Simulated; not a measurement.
# HfHBr3: one candidate of a structure search, part 4 of 4

The task: take a trial cell of HfHBr3 to zero force and stress.

DFT PBE, scalar-relativistic, plane waves, PAW. Earlier steps stand in the parts before.

**5. Relaxation repeated from the relaxed cell**

Contents of input.yaml:

```yaml
crystal:
  lattice:
    - [5.2642100823, 0.0, 0.0]
    - [0.0, 5.2642100823, 0.0]
    - [0.0, 0.0, 7.6852086319]
  atoms:
    - { symbol: Hf, position: [0.5, 0.5, 0.8128216004] }
    - { symbol: H, position: [0.0, 0.0, 0.1583096047] }
    - { symbol: Br, position: [0.0, 0.0, 0.3448253705] }
    - { symbol: Br, position: [0.5, 0.0, 0.8140221722] }
    - { symbol: Br, position: [0.0, 0.5, 0.8140221722] }
basis:
  ecutwfc: 420
kpoints:
  mp_grid: { grid: [8, 8, 6] }
hamiltonian:
  xc: pbe
scf:
  occupations: { method: gaussian, width: 0.1 }
output:
  forces: true
  stress: true
  eigenvalues: true
  write_density: true
  write_potential: true
  elf: true
  volumetric_format: npy
relax:
  adjacent_minimum: "off"
  f_tol: 0.01
  max_steps: 80
  cell: { stress_tol: 0.05 }
```

Launch:

```bash
$ dft run input.yaml --threads 1 --pin off --max-ram 2560MiB --backend cpu --events-out ev --progress --plain --runs-dir out
```

The log of the run (excerpt; [...] marks lines left out):

```text
Warning: RAYON_NUM_THREADS=1 ignored (pool sized by the plan → 1); use --threads N
[...]
Pseudopotentials: kind: paw
Pseudopotential: Hf, paw, valence charge 26, recommended cutoff 420 eV (normal), Hf.paw
Pseudopotential: H, paw, valence charge 1, recommended cutoff 420 eV (normal), H.paw
Pseudopotential: Br, paw, valence charge 7, recommended cutoff 420 eV (normal), Br.paw
Functional definition: PBE
[...]
Crystal: 5 atoms, lattice volume = 212.972 Å³
[...]
  F+E_penalty+E_count = -24087.64851044 eV   max|allowed force component| = 8.578e-3 eV/Å   (the final SCF, on the basis selected at the relaxed cell)
  cell:  # Å, volume = 212.9718 Å³
    - [5.2642100823, 0.0, 0.0]
    - [0.0, 5.2642100823, 0.0]
    - [0.0, 0.0, 7.6852086319]
  atoms:
    - { symbol: Hf, position: [0.5, 0.5, 0.8128216004000001] }
    - { symbol: H, position: [0.0, 0.0, 0.1583096047] }
    - { symbol: Br, position: [0.0, 0.0, 0.3448253705] }
    - { symbol: Br, position: [0.5, 0.0, 0.8140221722] }
    - { symbol: Br, position: [0.0, 0.5, 0.8140221722] }
```

Run time: 2.6 min. Hardware: 1 thread of Intel Xeon at 2.50GHz (Skylake/Cascade Lake), shared host; peak memory 0.62 GiB.

Step by step:

| step | E - E(step 1) (eV/cell) | largest force component (eV/Å) | pressure (GPa) | volume (Å³) |
| --- | --- | --- | --- | --- |
| 1 | 0.0000 | 0.0086 | 0.01 | 212.97 |
| 2 | 0.0000 | 0.0086 | 0.01 | 212.97 |

Step 1 is the start. Step 2 repeats the geometry before it on a plane-wave basis chosen anew for that cell, so its energy need not be comparable with the rows above.

|  | before | after | change |
| --- | --- | --- | --- |
| a (Å) | 5.264 | 5.264 | 0.0 % |
| b (Å) | 5.264 | 5.264 | 0.0 % |
| c (Å) | 7.685 | 7.685 | 0.0 % |
| volume (Å³/atom) | 42.59 | 42.59 | 0.0 % |
| shortest distance (Å) | 1.433 | 1.433 | 0.0 % |
| space group (0.01 Å) | P4mm | P4mm | same |

The run keeps the 8 symmetry operations of the start, so it could not have lowered the symmetry.

Density in a lattice plane of the grid's cell (edges 5.26 and 7.69 Å, at 0.000 of the third edge), which holds H and Br.

Ten even steps from '0' (0.00 e/Å³) to '9' (1.56 e/Å³):
```
0000001232100000
0000024676420000
0000137535731000
0000137414731000
0000025767520000
0000012454210000
0000000111000000
0000000000000000
0000000000000000
1100000000000001
5431000000000134
4663100000001366
0474100000001474
3563100000001365
8641000000000146
9520000000000025
9410000000000014
2100000000000001
0000000000000000
0000000000000000
```
Columns run along the first of these edges and rows up along the second, over one cell in 16 and 20 even steps from the bottom left corner. Atoms in the plane (fractional): H at (0.00, 0.16), Br at (0.00, 0.34), Br at (0.50, 0.81).

ELF in the same plane.

Values, 12 rows by 8 columns:
```
0.00 0.03 0.57 0.87 0.85 0.87 0.57 0.03
0.01 0.07 0.74 0.81 0.01 0.81 0.74 0.07
0.00 0.05 0.69 0.88 0.43 0.88 0.69 0.05
0.00 0.01 0.32 0.76 0.84 0.76 0.32 0.01
0.05 0.02 0.01 0.14 0.32 0.14 0.01 0.02
0.59 0.58 0.23 0.01 0.01 0.01 0.23 0.58
0.34 0.89 0.80 0.17 0.00 0.17 0.80 0.89
0.02 0.79 0.84 0.32 0.00 0.32 0.84 0.79
0.79 0.75 0.56 0.13 0.00 0.13 0.56 0.75
1.00 0.82 0.17 0.01 0.00 0.01 0.17 0.82
0.97 0.57 0.01 0.03 0.10 0.03 0.01 0.57
0.03 0.01 0.09 0.55 0.69 0.55 0.09 0.01
```
Columns run along the first of these edges and rows up along the second, over one cell in 8 and 12 even steps from the bottom left corner. Atoms in the plane (fractional): H at (0.00, 0.16), Br at (0.00, 0.34), Br at (0.50, 0.81).

Both are smooth fields of the valence electrons: close to the nuclei they are not physical.

Outside the cores ELF peaks at 1.00 at H; 0.93 beside Br, off the lines to its neighbours, 0.9 Å from Br; 0.89 in the shell around Br, 0.9 Å from Br.

**6. Results**

The summary covers parts 1 to 4. Changes of volume or cell count from the first structure of part 1.

| quantity | value |
| --- | --- |
| symmetry at the end (tolerance 0.05 Å) | space group P4mm (No. 99) |
| conventional cell | a = 5.264 Å, b = 5.264 Å, c = 7.685 Å, α = 90.00°, β = 90.00°, γ = 90.00° |
| volume | 42.59 Å³/atom |
| energy over the elements (uncorrected; H, N, O, F and Cl as molecules) | -0.17 eV/atom |
| gap on the mesh | none (metal) |

What this shows: The space group P4mm (No. 99) is kept, and the volume per atom grows by 63.2 % from the first guess. A negative formation energy is needed for stability but isn't enough; other structures and compounds were not set against it here. No finished test with a distortion of lower symmetry is shown, so the end may be a saddle point. Spin-orbit coupling is left out for Hf. Layers here are held mostly by dispersion, which this level lacks, so their spacing and the stiffness across them are unreliable there.
